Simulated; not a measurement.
**Y (100): surface energy and levels**

The task, for Y: cut the (100) surface, relax it and get its surface energy and levels.

Program: an electronic-structure code. Level of theory: DFT r2SCAN, scalar-relativistic, plane waves, PAW. These are calculated values, not measurements.

1 further run of the same task is left out (set aside as unsound or not needed).

### 1 The structure to begin with

It takes space group P6_3/mmc (No. 194, hexagonal). Conventional cell: a = 3.683 Å, b = 3.683 Å, c = 5.697 Å, α = 90.00°, β = 90.00°, γ = 120.00°. Around Y (site symmetry -6m2) lie 12 Y at 3.55 to 3.68 Å.

Coordinates:

```cif
data_structure
_symmetry_space_group_name_H-M 'P 1'
_symmetry_Int_Tables_number 1
_cell_length_a 3.6826
_cell_length_b 3.6826
_cell_length_c 5.6970
_cell_angle_alpha 90.000
_cell_angle_beta 90.000
_cell_angle_gamma 120.000
_cell_volume 66.91
loop_
_atom_site_label
_atom_site_type_symbol
_atom_site_fract_x
_atom_site_fract_y
_atom_site_fract_z
_atom_site_occupancy
Y1 Y 0.33333 0.66667 0.25000 1
Y2 Y 0.66667 0.33333 0.75000 1
```

This cell was relaxed beforehand with the same method: volume 33.46 Å³/atom, gap on the mesh none (metal).

### 2 Bulk reference on the slab's mesh

The input, input.yaml:

```yaml
crystal:
  lattice:
    - [3.6826478173, 0.0, 0.0]
    - [0.0, 5.6970079837, 0.0]
    - [1.8413239086, 0.0, 3.189266563]
  atoms:
    - { symbol: "Y", position: [0.3333333333, 0.75, 0.3333333333] }
    - { symbol: "Y", position: [0.6666666667, 0.25, 0.6666666667] }
basis:
  ecutwfc: 500
kpoints:
  mp_grid: { grid: [9, 6, 11] }
hamiltonian:
  xc: r2scan
scf:
  occupations: { method: gaussian, width: 0.1 }
output:
  forces: true
  stress: true
  eigenvalues: true
```

The run is started by

```bash
dft run input.yaml --threads 2 --pin off --max-ram 5120MiB --backend cpu --events-out ev --progress --plain --runs-dir out
```

The program printed, shortened:

```text
[...]
SCF converged after 6 iterations
Free energy (F): -7719.425551 eV
[...]
E sigma→0 (E₀):  -7719.417646 eV
Entropy (-TS):   -0.015811 eV (-7.905 meV/atom)
Fermi energy:    9.156732 eV
[...]
--- Forces (eV/Å), atoms counted from 1 ---
  atom   1  Y      0.00364430    -0.00000000     0.00368394
  atom   2  Y     -0.00364430     0.00000000    -0.00368394
[...]
--- Stress (GPa, compression-positive) ---
       -0.033943      -0.000000      -0.007155
       -0.000000      -0.114381      -0.000000
       -0.007155      -0.000000      -0.012523
  P = ⅓ Tr σ = -0.0536 GPa (-0.536 kbar)
--- Band table (eV; the first three rows and the last of 200) ---
  k-point 0: bands = ["-35.0761", "-34.9987", "-14.7068", "-14.2263", "-14.2260", "-14.1338", "-14.1335", "-14.1014", "4.2634", "7.3104", "9.9782", "11.0963", "11.0976", "11.5497", "11.7749"]
[...]
```

It took 6.4 s on 2 threads of Intel Xeon Platinum 8488C (Sapphire Rapids), shared host; peak memory 0.68 GiB.

Bulk reference and slab share their plane, in-plane mesh and smearing. Its energy with the smearing taken to zero: -3859.7088 eV/atom.

### 3 The (100) slab

Miller indices refer to the conventional cell of the relaxed bulk, P6_3/mmc (No. 194): a = 3.683 Å, b = 3.683 Å, c = 5.697 Å, α = 90.00°, β = 90.00°, γ = 120.00°.

The slab is a (100) slab, 13.8 Å thick as cut, with 15 Å of vacuum; its outer planes are Y (top) and Y (bottom).

The slab as cut. Layers, bottom to top:

```tsv
plane	atoms per cell	height over the lowest (Å)
1	Y	0.00
2	Y	1.06
3	Y	3.19
4	Y	4.25
5	Y	6.38
6	Y	7.44
7	Y	9.57
8	Y	10.63
9	Y	12.76
10	Y	13.82
```

### 4 Single point on the unrelaxed (100) slab

A dipole layer in the vacuum cancels the field that periodic copies would set up if the slab's two faces differ.

The input, input.yaml:

```yaml
crystal:
  lattice:
    - [3.6826478173, 0.0, 0.0]
    - [0.0, 5.6970079837, 0.0]
    - [0.0, 0.0, 28.8201551062]
  atoms:
    - { symbol: "Y", position: [0.0, 0.75, 0.2602345467] }
    - { symbol: "Y", position: [0.5, 0.25, 0.2971215395] }
    - { symbol: "Y", position: [0.5, 0.75, 0.3708955251] }
    - { symbol: "Y", position: [0.0, 0.25, 0.407782518] }
    - { symbol: "Y", position: [0.0, 0.75, 0.4815565036] }
    - { symbol: "Y", position: [0.5, 0.25, 0.5184434964] }
    - { symbol: "Y", position: [0.5, 0.75, 0.592217482] }
    - { symbol: "Y", position: [0.0, 0.25, 0.6291044749] }
    - { symbol: "Y", position: [0.0, 0.75, 0.7028784605] }
    - { symbol: "Y", position: [0.5, 0.25, 0.7397654533] }
basis:
  ecutwfc: 500
kpoints:
  mp_grid: { grid: [9, 6, 1] }
hamiltonian:
  xc: r2scan
scf:
  occupations: { method: gaussian, width: 0.1 }
output:
  forces: true
  stress: true
  eigenvalues: true
  write_density: true
  write_potential: true
  elf: true
  volumetric_format: npy
efield:
  axis: 3
  dipole_correction: true
```

The run is started by

```bash
dft run input.yaml --threads 2 --pin off --max-ram 5120MiB --backend cpu --events-out ev --progress --plain --runs-dir out
```

The program printed:

```text
Warning: RAYON_NUM_THREADS=2 ignored (pool sized by the plan → 2); use --threads N
Engine: dft, x86_64-unknown-linux-gnu
Pseudopotentials: kind: paw
Pseudopotential: Y, paw, valence charge 11, recommended cutoff 500 eV (meta_gga), Y.paw
Functional definition: r2SCAN
  parameter k0 = 0.174
  parameter k1 = 0.065
  parameter a1 = 4.9479
  exchange = r2scan_x(k0 = k0, k1 = k1, a1 = a1)
  correlation = r2scan_c
Crystal: 10 atoms, lattice volume = 604.649 Å³
Basis set: ecut = 500 eV, 15353 PW (Γ), exchange–correlation on 108×180×864 points (64 copies of the dense FFT grid, shifted against one another)
Bands: 66, of which v1, the nominal top of the filled ones, is band 55 counted from 1 (54 counted from 0)
Symmetry: 4 space group operations
k-points: 20 of 54
Non-local potential: Y, projectors of the file, l = 0: 3, l = 1: 2, l = 2: 2, l = 3: 1
PAW form: soft (Blöchl's): semilocal exchange-correlation on the pseudo side does not see the compensation charge
PAW frozen core: Y, regenerated for the run's functional (the file was generated under x = pbe(κ = 0.804, μ = 0.2195149727645171), c = pbe(β = 0.06672455060314922))
PAW one-centre angular grid: Y, 590 points (default); XC on 160 Gauss nodes
Initial density: superposition of atomic densities (neutral atoms: chi_scale 0, normalization atom), corrected by the library's trained network
Initial wavefunctions: pseudopotential atomic-orbital guess
Functional: x = r2scan, c = r2scan; τ floored in thin density (d = 2e-4 eV/Å³)
SCF iter   1: F=—  HF=-38594.096648 eV  |F-HF|=—  |Δ(HF+E_count)|=         —  Δρ=4.72e-3  dr2=5.24e-1  dr2_τ=1.86e-2  ethr=1.77e-3  p=0.000 e·Å  D=8.80e-14 V/Å  ΔV_dip=-0.00 eV  dr2_dipole=4.48e-7  V_vac-E_F(+/−)=2.85/2.85 eV  ⟨swp⟩=10.7  Hψ=6202  notcnv=0
efield: sawtooth ramp at fractional position 0.9500 (placed from the atoms, in the widest stretch of the axis that holds none; the zero of the levels goes with the place), width 0.1000; the density the first Hamiltonian is built on has a dipole p = 0.000 e·Å; the dipole correction subtracts the counter field D = 8.80e-14 V/Å, which shifts the + side's vacuum level by -0.00 eV against the − side's; the planar-averaged density in the ramp window peaks in size at 1.1e-4 e/Å³
preconditioner: auto → LDOS  [metal: Δε(μ)=0.003 eV  Ē_g=2.039 eV  σ=0.100 eV  W_gap=0.02  n_scr=82 (ndim 8)  ℏωp=8.3 eV  f_vac=0.382  D(μ)=17.13/eV (n_scr^D=130)  β→1.0]
SCF iter   2: F=—  HF=-38594.309336 eV  |F-HF|=—  |Δ(HF+E_count)|=   2.13e-1  Δρ=1.99e-3  dr2=8.48e-2  dr2_τ=4.70e-3  ethr=4.77e-4  p=0.000 e·Å  D=2.29e-5 V/Å  ΔV_dip=-0.00 eV  dr2_dipole=1.27e-5  V_vac-E_F(+/−)=3.27/3.28 eV  ⟨swp⟩=3.4  Hψ=2618  notcnv=0  defer=49
SCF iter   3: F=—  HF=-38594.316629 eV  |F-HF|=—  |Δ(HF+E_count)|=   7.29e-3  Δρ=8.03e-4  dr2=1.69e-2  dr2_τ=4.73e-4  ethr=7.71e-5  p=0.000 e·Å  D=1.76e-6 V/Å  ΔV_dip=-0.00 eV  dr2_dipole=1.73e-6  V_vac-E_F(+/−)=3.34/3.34 eV  ⟨swp⟩=2.2  Hψ=1695  notcnv=0  defer=49
SCF iter   4: F=—  HF=-38594.317069 eV  |F-HF|=—  |Δ(HF+E_count)|=   4.40e-4  Δρ=4.38e-4  dr2=8.30e-3  dr2_τ=1.30e-4  ethr=1.53e-5  p=0.000 e·Å  D=1.68e-5 V/Å  ΔV_dip=-0.00 eV  dr2_dipole=6.83e-7  V_vac-E_F(+/−)=3.43/3.43 eV  ⟨swp⟩=2.0  Hψ=2165  notcnv=0  defer=49
SCF iter   5: F=—  HF=-38594.316765 eV  |F-HF|=—  |Δ(HF+E_count)|=   3.04e-4  Δρ=1.72e-4  dr2=1.08e-3  dr2_τ=2.55e-5  ethr=7.54e-6  p=0.000 e·Å  D=7.88e-6 V/Å  ΔV_dip=-0.00 eV  dr2_dipole=1.49e-7  V_vac-E_F(+/−)=3.42/3.42 eV  ⟨swp⟩=1.6  Hψ=1509  notcnv=0  defer=49
SCF iter   6: F=—  HF=-38594.316757 eV  |F-HF|=—  |Δ(HF+E_count)|=   8.80e-6  Δρ=4.24e-5  dr2=4.53e-5  dr2_τ=2.61e-7  ethr=9.84e-7  p=0.000 e·Å  D=5.40e-6 V/Å  ΔV_dip=-0.00 eV  dr2_dipole=3.03e-8  V_vac-E_F(+/−)=3.42/3.42 eV  ⟨swp⟩=1.9  Hψ=1319  notcnv=0  defer=49
SCF iter   7: F=—  HF=-38594.317181 eV  |F-HF|=—  |Δ(HF+E_count)|=   4.25e-4  Δρ=1.27e-5  dr2=2.13e-6  dr2_τ=7.30e-8  ethr=4.12e-8  p=0.000 e·Å  D=1.79e-6 V/Å  ΔV_dip=-0.00 eV  dr2_dipole=1.11e-8  V_vac-E_F(+/−)=3.42/3.42 eV  ⟨swp⟩=2.3  Hψ=1676  notcnv=0  defer=49
SCF iter   8: F=—  HF=-38594.317182 eV  |F-HF|=—  |Δ(HF+E_count)|=   6.59e-7  Δρ=4.21e-6  dr2=2.31e-7  dr2_τ=8.07e-9  ethr=1.94e-9  p=0.000 e·Å  D=9.24e-7 V/Å  ΔV_dip=-0.00 eV  dr2_dipole=7.72e-10  V_vac-E_F(+/−)=3.42/3.42 eV  ⟨swp⟩=2.5  Hψ=2217  notcnv=0  defer=49
SCF iter   9: F=-38594.317182 eV  HF=-38594.317182 eV  |F-HF|=5.15e-8  |Δ(HF+E_count)|=   7.37e-8  Δρ=1.76e-6  dr2=7.56e-8  dr2_τ=1.75e-9  ethr=9.09e-11  p=0.000 e·Å  D=7.32e-8 V/Å  ΔV_dip=-0.00 eV  dr2_dipole=3.90e-10  V_vac-E_F(+/−)=3.42/3.42 eV  ⟨swp⟩=24.0  Hψ=10526  notcnv=0
WARN: efield: at this solve's end the planar-averaged density reaches 2.03e-5 e/Å³ inside the ramp window [0.9153, 0.0847] (bound 1e-5 e/Å³); the window's nearer edge stands 5.06 Å from this solve's nearest atom along the axis. Its work functions, free energy, forces, stress, dipole, levels and responses can be off, and this figure does not tell by how much. A short vacuum, a low `basis.ecutwfc` or `basis.ecutrho_ratio` and negative occupations (`scf.occupations.method`) can put density there. See the manual's quickstart, § The vacuum guard
SCF 1 converged in 9 iterations: F = -38594.317182 eV  dr2 = 7.56e-8
WARN: The output density's exchange-correlation potential varies sharply where the density is thin. Do not read a vacuum level from v_tot or v_xc, or from such a field of the output density. On a cell that repeats whose density bears no net charge and no dipole along the vacuum's axis use v_es (v_loc + v_h of the components); under efield.dipole_correction with no amplitude use v_es + v_field, which holds any external_charges[].barrier, or the levels of the report's work_function block, which leave it out; under a non-zero efield.amplitude the vacuum is tilted and has no level; on a cell that repeats and bears such a dipole with no correction it is tilted too, and efield.dipole_correction with no amplitude gives each side of its ramp a level where efield: is served; in a cell that repeats whose density bears a net charge (total_charge, or a fill off its count) it is curved and has none; of a slab under crystal.periodic whose density bears no net charge use v_es, which has a level on each side, short of where the two are joined; of another it falls or rises all the way out and has none; of a slab beside external_charges read slab_vacuum_level instead, which it has where they leave it neutral. The grid or the basis barely resolves most such structure, and the values can differ between equally converged runs; as a rule a tighter scf.convergence.dr2_threshold does not remove it. Where the density itself ripples (under the LDA too) a higher basis.ecutwfc lessens it. The files hold the spikes' plane waves up to the density's cutoff. Files: v_tot_of_output_density and the like, and their columns of v_z.tsv (output.write_potential); v_xc_of_output_density and the like, and their columns of v_comp_z.tsv (output.write_potential_components). Measured: with its Gaussian average of σ = 0.25 Å subtracted twice, the exchange-correlation potential is over 0.1 eV at 11693 of the grid points where the equally averaged density (valence and model cores) is under 1e-3 e/Å³, and 1.65 eV at the most among them, at an averaged density of 3.3e-7 e/Å³. The input density's (outcome.potential() and, of a run that writes arrays, v_tot and v_xc) is over 0.1 eV, so measured, at 5474 points of its own thin density, 2.27 eV at the most. See output.write_potential in the manual, Limitations
SCF converged after 9 iterations
Free energy (F): -38594.317182 eV
Harris-Foulkes:  -38594.317182 eV  (|F-HF|=5.15e-8)
Internal energy: -38594.227807 eV  (E = F + TS)
E sigma→0 (E₀):  -38594.272494 eV
Entropy (-TS):   -0.089375 eV (-8.938 meV/atom)
Fermi energy:    3.640585 eV
Dipole field:    D = 0.000015 V/Å  (p = 0.000051 e·Å, saw-weighted, corrected)
Work function:   Φ+ = 3.4224 eV   Φ− = 3.4230 eV
Levels:          The Fermi level and band energies are counted from a zero that moves with the ramp; work functions are not
Vacuum region:   at the solve's end the planar-averaged density reaches 2.03e-5 e/Å³ inside the ramp window [0.9153, 0.0847] (bound 1e-5 e/Å³)
--- Per-component energies (eV) ---
  E_band       = -1945.259854
  E_kinetic    = 3029.782216
  E_local      = -57322.615584  (includes V_loc(G=0)·N_el)
  E_nonlocal   = 498.760316
  E_hartree    = 27213.527729
  E_xc         = -1667.633811
  E_vxc        = -2203.757422  (∫ρ·V_xc dr)
  E_paw        = -28416.228268  (= ΣΔE_a)
  E_vpaw       = -495.762244  (= ΣTr[D̂ρ^β])
  E_aug_tail   = 0.000033  (compensation charges beyond the density's cutoff)
  E_vtau       = 121.241649  (kinetic-family band-sum trace: ∫τ·v_τ [+ j·A + Jᵃ·Aᵃ] dr)
  E_efield     = 0.000000  (sawtooth field / dipole correction)
  E_vefield    = 0.000000  (∫n·V_field dr)
  E_ewald      = 18071.719098
  E_core_change = -1.539535  (= ΣΔE_core)
  E_smearing   = -0.089375  (= −TS)
  E_closure    = 0.000000  (closes the sum)
  Σ components = -38594.317182   (vs F -38594.317182, Δ=0.00e0)
--- Forces (eV/Å), atoms counted from 1 ---
  atom   1  Y      0.00000000     0.00000000     0.22645030
  atom   2  Y      0.00000000     0.00000000     0.31371402
  atom   3  Y      0.00000000     0.00000000    -0.42493398
  atom   4  Y      0.00000000     0.00000000    -0.14631305
  atom   5  Y      0.00000000     0.00000000     0.09597135
  atom   6  Y      0.00000000     0.00000000    -0.09597870
  atom   7  Y      0.00000000     0.00000000     0.14631192
  atom   8  Y      0.00000000     0.00000000     0.42493206
  atom   9  Y      0.00000000     0.00000000    -0.31371640
  atom  10  Y      0.00000000     0.00000000    -0.22643410
  max |Σ_I F_I| component: 3.42e-6 eV/Å
--- Stress (GPa, compression-positive) ---
       -0.334480       0.000000       0.000000
        0.000000      -0.748890       0.000000
        0.000000       0.000000      -0.784275
  P = ⅓ Tr σ = -0.6225 GPa (-6.225 kbar)
--- Band table (eV; the first three rows and the last of 20) ---
  k-point 0: bands = ["-41.2742", "-41.2742", "-40.7701", "-40.7701", "-40.5779", "-40.5380", "-40.5237", "-40.5120", "-40.4826", "-40.4823", "-20.6646", "-20.6645", "-20.6428", "-20.6427", "-20.4154", "-20.4154", "-20.1890", "-20.1565", "-20.1448", "-20.1243", "-20.0663", "-19.9988", "-19.9846", "-19.9551", "-19.9549", "-19.9494", "-19.9442", "-19.8306", "-19.8293", "-19.8180", "-19.7660", "-19.7546", "-19.7401", "-19.7176", "-19.6885", "-19.6860", "-19.6441", "-19.6427", "-19.6361", "-19.6161", "-1.0861", "-0.6380", "-0.0079", "0.7669", "1.5170", "1.9451", "2.3175", "2.4764", "2.7146", "2.7354", "2.9680", "3.2699", "3.3960", "3.4976", "3.6984", "3.8215", "4.1879", "4.3098", "4.6018", "4.8409", "5.0328", "5.0345", "5.2404", "5.2999", "5.3094", "5.4060"]
  k-point 1: bands = ["-41.2739", "-41.2739", "-40.7703", "-40.7703", "-40.5734", "-40.5348", "-40.5214", "-40.5157", "-40.4859", "-40.4857", "-20.6727", "-20.6727", "-20.6249", "-20.6249", "-20.4135", "-20.4134", "-20.1811", "-20.1687", "-20.1515", "-20.0864", "-20.0585", "-20.0312", "-20.0287", "-19.9568", "-19.9567", "-19.9287", "-19.9008", "-19.8277", "-19.8261", "-19.8199", "-19.7582", "-19.7525", "-19.7334", "-19.7067", "-19.7038", "-19.6956", "-19.6512", "-19.6511", "-19.6493", "-19.6434", "-0.8994", "-0.4606", "0.1497", "0.8835", "1.5506", "1.7860", "2.1686", "2.4335", "2.6026", "2.6144", "3.1257", "3.2220", "3.3981", "3.5418", "3.5959", "3.9235", "4.0475", "4.4210", "4.7014", "4.7513", "4.7948", "4.8946", "5.1741", "5.2472", "5.3310", "5.4316"]
  k-point 2: bands = ["-41.2733", "-41.2733", "-40.7707", "-40.7707", "-40.5612", "-40.5309", "-40.5215", "-40.5152", "-40.4954", "-40.4936", "-20.6785", "-20.6784", "-20.5997", "-20.5997", "-20.4095", "-20.4095", "-20.1870", "-20.1733", "-20.1008", "-20.0849", "-20.0665", "-20.0662", "-20.0345", "-19.9604", "-19.9603", "-19.9278", "-19.8509", "-19.8227", "-19.8103", "-19.7941", "-19.7552", "-19.7372", "-19.7283", "-19.7210", "-19.7150", "-19.7136", "-19.7068", "-19.6763", "-19.6741", "-19.6630", "-0.3702", "0.0440", "0.5986", "1.1879", "1.2572", "1.5806", "1.7174", "2.0032", "2.2481", "2.2985", "3.3673", "3.4023", "3.5422", "3.6008", "3.7908", "3.9989", "4.1112", "4.4397", "4.5202", "4.5976", "4.8409", "4.8783", "5.0118", "5.0537", "5.1487", "5.2050"]
  k-point 19: bands = ["-41.2566", "-41.2566", "-40.7547", "-40.7547", "-40.5248", "-40.5248", "-40.4981", "-40.4981", "-40.4880", "-40.4880", "-20.6847", "-20.6847", "-20.6364", "-20.6364", "-20.5999", "-20.5999", "-20.1718", "-20.1718", "-20.1502", "-20.1502", "-20.1167", "-20.1167", "-20.0944", "-20.0944", "-20.0461", "-20.0461", "-19.9775", "-19.9775", "-19.8459", "-19.8459", "-19.8042", "-19.8042", "-19.7686", "-19.7686", "-19.7311", "-19.7311", "-19.7269", "-19.7269", "-19.7044", "-19.7044", "2.0404", "2.0404", "2.0496", "2.0496", "2.2158", "2.2158", "2.4374", "2.4374", "2.6782", "2.6782", "3.6600", "3.6600", "3.7850", "3.7850", "3.7947", "3.7947", "3.8458", "3.8458", "4.0881", "4.0881", "4.2554", "4.2554", "4.4921", "4.4921", "4.6805", "4.6805"]
```

Run time: 71 s. Hardware: 2 threads of Intel Xeon Platinum 8488C (Sapphire Rapids), shared host; peak memory 2.1 GiB.

From the log: work function 3.42 eV.

Plane-averaged electrostatic potential energy of an electron across the slab, counted from the Fermi level:

z (Å), V (eV) and a bar:
```
     1.60       3.42 ##############################
     2.13       3.42 ##############################
     2.67       3.42 ##############################
     3.20       3.42 ##############################
     3.74       3.41 ##############################
     4.27       3.38 ##############################
     4.80       3.30 ##############################
     5.34       3.07 #############################
     5.87       2.45 ############################
     6.40       0.87 ########################
     6.94      -3.68 ##############
     7.47      -8.00 ####
     8.01      -9.66 
     8.27      -9.03 #
     8.81      -6.15 ########
     9.34      -1.51 ###################
     9.87      -1.25 ###################
    10.41      -5.86 #########
    10.94      -8.74 ##
    11.47      -8.86 ##
    12.01      -6.14 ########
    12.54      -1.60 ##################
    13.08      -1.52 ###################
    13.61      -6.06 ########
    14.14      -8.82 ##
    14.68      -8.82 ##
    15.21      -6.06 ########
    15.74      -1.52 ###################
    16.28      -1.60 ##################
    16.81      -6.14 ########
    17.35      -8.86 ##
    17.88      -8.74 ##
    18.41      -5.86 #########
    18.95      -1.25 ###################
    19.48      -1.51 ###################
    20.01      -6.15 ########
    20.55      -9.03 #
    20.81      -9.66 
    21.35      -8.00 ####
    21.88      -3.68 ##############
    22.42       0.87 ########################
    22.95       2.45 ############################
    23.48       3.07 #############################
    24.02       3.30 ##############################
    24.55       3.38 ##############################
    25.08       3.41 ##############################
    25.62       3.42 ##############################
    26.15       3.42 ##############################
    26.69       3.42 ##############################
    27.22       3.42 ##############################
```

Density in a lattice plane of the grid's cell (edges 3.68 and 28.82 Å, at 0.250 of the third edge), which holds Y.

Ten even steps from ' ' (0.00 e/Å³) to '@' (3.63 e/Å³):
```
            
            
            
            
    ++@@++  
            
##::      ::
--..      ..
      ::    
    --%%--  
            
@@**      **
            
    **@@**  
            
            
            
            
            
            
```
Columns run along the first of these edges and rows up along the second, over one cell in 6 and 20 even steps from the bottom left corner. Atoms in the plane (fractional): Y at (0.50, 0.30), Y at (0.00, 0.41), Y at (0.50, 0.52), Y at (0.00, 0.63), Y at (0.50, 0.74).

ELF in the same plane.

Ten even steps from '0' (0.00) to '9' (0.85):
```
000000
000000
000000
310001
419891
841214
981318
942824
413731
618981
212321
691419
223332
219591
951115
764346
110001
000000
000000
000000
```
Columns run along the first of these edges and rows up along the second, over one cell in 6 and 20 even steps from the bottom left corner. Atoms in the plane (fractional): Y at (0.50, 0.30), Y at (0.00, 0.41), Y at (0.50, 0.52), Y at (0.00, 0.63), Y at (0.50, 0.74).

Both are smooth fields of the valence electrons: close to the nuclei they are not physical.

Maxima of ELF outside the ion cores: 0.83 between the atoms, 2.5 Å from Y; 0.80 outside the outer layer, 2.4 Å from Y.

(Part 1 of 2 ends here.)
